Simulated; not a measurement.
# interstitial Li in CaF2: molecular dynamics, part 3 of 3

The plan is to see whether the interstitial stays in its void or moves on. The start is relaxed first. Runs: 300 steps of 1 fs under a Langevin thermostat at 1200 K; 200 steps of 6 fs under a Nosé-Hoover thermostat at 1680 K. The host cell (Fm-3m) has 12 atoms, cell charge +1; the extra atom is the last.

DFT PBE, plane waves, PAW, scalar-relativistic, no spin polarisation. Earlier steps stand in the parts before.

## 10. The trajectory

One step in 11; energies are changes from step 0; msd is the mean square displacement from the start, the centre of mass held:

```csv
time (fs),T (K),potential energy change (meV/atom),conserved energy change (meV/atom),msd Li (Å²),msd F (Å²),msd Ca (Å²)
0.0,1680,0.0,0.00,0.000,0.000,0.000
66.0,1392,104.0,9.70,0.505,0.269,0.094
132.0,1796,171.2,12.09,0.417,0.216,0.174
198.0,1457,129.9,9.43,0.240,0.296,0.084
264.0,1697,58.6,8.26,0.160,0.405,0.065
330.0,1858,47.5,6.47,0.098,0.352,0.068
396.0,2299,148.3,6.96,0.915,0.369,0.117
462.0,1190,166.4,10.28,0.076,0.622,0.088
528.0,1501,56.2,3.78,0.739,0.408,0.075
594.0,1377,110.0,6.49,0.463,0.316,0.093
660.0,1526,164.1,9.48,0.110,0.163,0.111
726.0,1675,122.5,7.70,0.138,0.221,0.096
792.0,1555,15.1,4.85,0.528,0.147,0.067
858.0,1407,38.9,2.94,0.439,0.183,0.097
924.0,1853,111.2,7.11,0.259,0.367,0.112
990.0,1705,130.6,8.17,0.277,0.440,0.108
1056.0,1771,89.7,3.04,0.180,0.455,0.106
1122.0,1582,65.0,5.20,0.368,0.531,0.056
1188.0,1151,48.8,3.59,0.173,0.259,0.126
1200.0,1269,32.9,2.45,0.169,0.214,0.101
```

time (fs), T (K) and a bar:
```
      0.0       1680 #############
     54.0       1608 ###########
    102.0       1950 ###################
    156.0       2437 ##############################
    210.0       1703 ##############
    258.0       1898 ##################
    312.0       1106 
    366.0       2166 ########################
    420.0       1711 ##############
    468.0       1421 #######
    522.0       1408 #######
    576.0       1264 ####
    624.0       2284 ###########################
    678.0       1854 #################
    732.0       1828 ################
    780.0       1405 #######
    834.0       1098 
    888.0       1886 ##################
    942.0       2060 ######################
    990.0       1705 ##############
   1044.0       1556 ##########
   1098.0       1144 #
   1146.0       1486 #########
   1200.0       1269 ####
```

Pair distribution over the second half of the run:

```csv
r (Å),g F–F,g Ca–F
0.68,0.00,0.00
0.84,0.00,0.00
1.00,0.00,0.00
1.16,0.00,0.00
1.32,0.00,0.00
1.48,0.00,0.00
1.64,0.00,0.00
1.80,0.00,0.08
1.96,0.02,1.20
2.12,0.05,4.31
2.28,0.59,4.49
2.44,1.63,2.19
2.60,2.53,1.05
```

First peaks of g(r) (not always the tallest), and, where a minimum follows, the mean number of second-named atoms round a first-named one up to the next minimum:

```csv
pair,peak (Å),height,minimum (Å),neighbours
Ca–F,2.20,5.0,-,-
```

Maxima of the velocity power spectrum (cm⁻¹, relative height; resolution about 56 cm⁻¹): 150 (59), 190 (66), 240 (73), 360 (100), 440 (75).

## 11. Frames from the trajectory

Extended XYZ, with forces in eV/Å:

```xyz
13
Lattice="5.299 0.000 0.000 0.000 5.299 0.000 0.000 0.000 5.299" Properties=species:S:1:pos:R:3:forces:R:3 pbc="T T T" time_fs=150.0 T=2253 dE=1.4504
Ca   -0.329    0.079   -0.622    0.099   -1.080    0.903
F     1.105    1.532    0.916    1.176   -0.578   -1.710
F     3.748    4.038    3.157    0.460    0.681    2.062
Ca    2.664    2.617   -0.748   -0.792    1.212   -0.018
F     3.678    4.039    1.029    0.748    1.332   -3.288
F     1.367    1.030    3.733    0.680    0.532   -0.655
Ca    2.340    0.236    1.987    1.301   -0.587    0.419
F     4.274    1.650    3.482   -1.381   -0.653   -0.784
F     1.019    4.216    0.710    0.976   -0.376    0.187
Ca    0.148    2.748    2.111   -4.051    1.118    0.235
F     1.356    3.760    3.377   -0.028    1.229   -0.308
F     3.723    1.695    0.670    0.802   -1.969    2.286
Li    2.589    3.126    1.785    0.011   -0.859    0.671
13
Lattice="5.299 0.000 0.000 0.000 5.299 0.000 0.000 0.000 5.299" Properties=species:S:1:pos:R:3:forces:R:3 pbc="T T T" time_fs=300.0 T=740 dE=1.9474
Ca   -0.474    0.214   -0.435    2.161    1.000   -1.836
F     1.127    1.427    1.183    1.685   -1.609   -0.905
F     4.301    3.863    3.463   -1.536    0.821   -0.227
Ca    2.558    2.739   -0.585   -1.351    0.945    0.408
F     3.816    4.025    0.545   -0.475   -0.139    1.829
F     0.929    1.501    3.849   -0.470    0.170   -0.680
Ca    2.632   -0.059    1.736   -0.584    0.077    1.085
F     3.282    1.409    3.409    1.983   -2.499   -0.772
F     0.975    3.931    0.327    0.957    1.208    0.418
Ca    0.280    2.988    2.106   -4.293   -1.014   -0.301
F     1.627    3.995    3.096    2.104    0.765    0.819
F     3.830    1.701    0.859   -0.266   -0.913    0.813
Li    2.643    2.261    2.180    0.085    1.188   -0.650
13
Lattice="5.299 0.000 0.000 0.000 5.299 0.000 0.000 0.000 5.299" Properties=species:S:1:pos:R:3:forces:R:3 pbc="T T T" time_fs=450.0 T=1924 dE=1.3201
Ca    0.329    0.232   -0.592   -2.334   -0.079    0.284
F     1.462    1.535    0.862    1.480   -1.426   -0.492
F     3.918    4.458    4.143   -1.167   -0.366   -1.174
Ca    2.376    2.857   -0.628    1.621    0.049    1.781
F     3.274    3.609    1.285    0.790   -0.808   -0.698
F     0.947    1.476    3.290    1.916    1.306   -0.939
Ca    2.675    0.049    2.039    0.531    2.232    1.179
F     3.607    1.851    3.279    0.181   -0.724   -0.885
F     0.716    3.855    0.450    1.208    0.284    0.707
Ca   -0.068    2.515    1.736   -3.256    1.296    2.416
F     1.357    4.132    3.306   -0.226   -0.464   -1.527
F     4.038    1.240    0.601   -0.503   -0.670   -0.128
Li    2.364    2.750    2.395   -0.238   -0.629   -0.523
13
Lattice="5.299 0.000 0.000 0.000 5.299 0.000 0.000 0.000 5.299" Properties=species:S:1:pos:R:3:forces:R:3 pbc="T T T" time_fs=600.0 T=1474 dE=1.3645
Ca    0.070    0.060   -0.428   -2.537   -2.312   -0.896
F     1.042    1.173    0.912    0.216    1.870    1.814
F     3.757    3.963    3.384    0.810    1.082   -0.671
Ca    2.491    2.710   -0.894    0.981    0.602    0.889
F     3.818    4.646    0.853    1.383   -1.549   -0.183
F     1.235    1.295    3.826   -0.063   -0.316   -3.032
Ca    2.478    0.199    2.135    0.285    0.278    0.879
F     3.965    1.433    3.351   -0.534   -1.171    0.489
F     1.612    3.878    0.595   -2.175    0.714   -0.395
Ca   -0.171    2.681    2.177   -1.163   -1.111   -2.154
F     1.204    3.813    2.923    1.924    1.821    1.903
F     3.534    1.874    0.750    0.958   -0.500    0.492
Li    2.609    2.979    1.588   -0.085    0.593    0.866
13
Lattice="5.299 0.000 0.000 0.000 5.299 0.000 0.000 0.000 5.299" Properties=species:S:1:pos:R:3:forces:R:3 pbc="T T T" time_fs=750.0 T=1515 dE=0.9211
Ca    0.077    0.204   -0.570   -0.967   -0.328   -0.013
F     1.111    1.421    0.833    1.908   -0.171   -0.111
F     4.171    4.127    3.412   -1.416    0.201   -0.007
Ca    2.638    2.726   -0.684   -0.986    0.319    1.210
F     3.420    4.246    0.592    1.651    0.178    0.308
F     1.311    1.571    3.221   -0.282   -0.674    0.627
Ca    2.511   -0.216    2.283    0.960    3.489   -1.304
F     3.867    1.569    3.394   -0.024   -1.251   -0.874
F     1.089    3.882    0.937    0.605    0.935   -0.933
Ca   -0.328    2.775    1.937    1.600    1.023    2.059
F     1.270    4.058    3.420   -0.335   -1.014    1.300
F     4.004    1.713    0.664   -2.428   -2.248   -1.354
Li    2.234    2.512    2.053   -0.287   -0.459   -0.909
13
Lattice="5.299 0.000 0.000 0.000 5.299 0.000 0.000 0.000 5.299" Properties=species:S:1:pos:R:3:forces:R:3 pbc="T T T" time_fs=900.0 T=1482 dE=1.6097
Ca   -0.059   -0.014   -0.832   -0.489    0.832    2.007
F     1.558    1.251    0.370   -2.507   -0.682   -0.275
F     3.687    3.870    3.322   -0.387    2.584   -0.426
Ca    2.638    2.766   -0.555    0.779   -0.500    2.500
F     3.879    4.303    0.801    0.273   -0.237   -0.885
F     1.507    1.546    3.082   -1.442   -2.047    1.514
Ca    2.378    0.052    1.913    0.897   -0.516    0.031
F     4.233    1.659    3.656   -0.530   -1.658    1.477
F     1.105    3.973    0.713    0.443   -0.620    1.182
Ca   -0.244    2.817    2.190    0.051    0.169   -2.258
F     1.189    3.879    3.591   -0.073    0.835   -1.501
F     3.580    1.704    1.323    0.230    0.266   -0.905
Li    1.947    2.852    2.443    2.753    1.575   -2.461
13
Lattice="5.299 0.000 0.000 0.000 5.299 0.000 0.000 0.000 5.299" Properties=species:S:1:pos:R:3:forces:R:3 pbc="T T T" time_fs=1050.0 T=1742 dE=1.2572
Ca   -0.011    0.300   -0.788   -2.933   -1.008    2.301
F     1.258    1.515    0.656    0.093    0.657    0.831
F     4.183    3.397    3.726   -0.694   -0.061   -0.734
Ca    2.346    2.692   -0.706    1.813    1.251    1.292
F     3.804    4.084    0.924   -0.584   -0.933    0.798
F     1.139    1.519    3.355   -0.278    1.185   -2.068
Ca    2.360    0.198    1.913    1.062   -0.781   -0.288
F     3.244    0.737    3.801    1.058    0.348    0.075
F     1.185    4.220    0.496    0.116   -0.724    1.530
Ca    0.138    2.938    2.087   -1.098    0.361   -1.845
F     1.228    4.309    3.458    1.377   -1.449   -2.151
F     4.095    1.348    1.046   -0.855    1.139    0.679
Li    2.896    2.809    1.999    0.922    0.014   -0.419
13
Lattice="5.299 0.000 0.000 0.000 5.299 0.000 0.000 0.000 5.299" Properties=species:S:1:pos:R:3:forces:R:3 pbc="T T T" time_fs=1200.0 T=1269 dE=0.4280
Ca    0.023   -0.084   -0.694   -1.629    2.006    0.482
F     1.368    1.831    0.791   -0.605   -1.261    0.656
F     3.721    4.049    3.329   -0.230    0.063    0.278
Ca    2.604    2.748   -0.504   -0.263   -1.435   -1.853
F     3.578    3.786    0.828    0.673    1.884    1.276
F     1.354    1.709    3.169    0.622   -1.530    0.997
Ca    2.477    0.149    1.968    0.414    0.686    0.171
F     4.223    1.343    3.451   -2.002    0.355   -0.282
F     1.002    4.291    0.851    0.612   -0.581    0.897
Ca   -0.353    2.776    2.083    2.442   -0.604   -0.676
F     1.210    4.037    3.452    0.944   -0.211   -1.192
F     4.052    1.201    0.712   -0.646    0.070    0.321
Li    2.355    2.862    2.409   -0.332    0.556   -1.074
```

Reading of run 2. Against a set 1680 K the second half averages 1633 K with a spread of 294 K (in equilibrium 13 atoms would scatter by about 396 K, over a far longer run). The conserved energy strays from its start by at most 15.17 meV/atom, 7.6 % of the mean kinetic energy, which is poor: the step of 6 fs is too long for the fastest motion. The atom that moves most swings out by 1.38 Å (the median distance to the nearest neighbour, bonds to H left out, is 2.10 Å), and none ends a neighbour distance from its start. The interstitial Li13 strays up to 1.00 Å from where this run began and ends 0.39 Å from it (the host's drift taken out), so it has kept its site.

## 12. Summary of results

This closing draws on all 3 parts.

| quantity | value |
| --- | --- |
| relaxation of the start | 5 moves, 1.008 eV lower |
| run 1: length | 300 steps of 1 fs |
| run 1: temperature, first and last step | 1108 and 1426 K |
| run 1: temperature, second half | mean 1445 K, from 856 to 2281 K |
| run 1: potential energy, second half | +150 meV/atom from this run's first step |
| run 1: mean square displacement, second half | Li 0.156, F 0.115, Ca 0.032 Å² |
| run 2: length | 200 steps of 6 fs |
| run 2: temperature, first and last step | 1680 and 1269 K |
| run 2: temperature, second half | mean 1633 K, from 1063 to 2526 K |
| run 2: potential energy, second half | +83 meV/atom from this run's first step |
| run 2: largest change of the conserved energy | 15.17 meV/atom |
| run 2: mean square displacement, second half | Li 0.357, F 0.301, Ca 0.096 Å² |

What this shows: Mean temperatures of the second halves: 1445 K, 1633 K. In the last run: the interstitial Li13 strays up to 1.00 Å from where this run began and ends 0.39 Å from it (the host's drift taken out), so it has kept its site. A run of 1200 fs with 13 atoms shows the motion but fixes no equilibrium value. The charged cell sits in a uniform background, with no correction for images. The settings are cheap ones for dynamics (low accuracy level or one k-point).

Wall-clock times with 13 atoms in the input: PBE relaxation, 26 s; PBE dynamics run (2 runs), 12 min each. They ran on one thread of Arm Neoverse V2. Launch command: `dft run input.yaml --threads 1 --pin off --max-ram 3072MiB --backend cpu --events-out ev --progress --plain --runs-dir out`. The times give a sense of scale, and aren't a controlled comparison. The machines were shared, and the program was a development build.
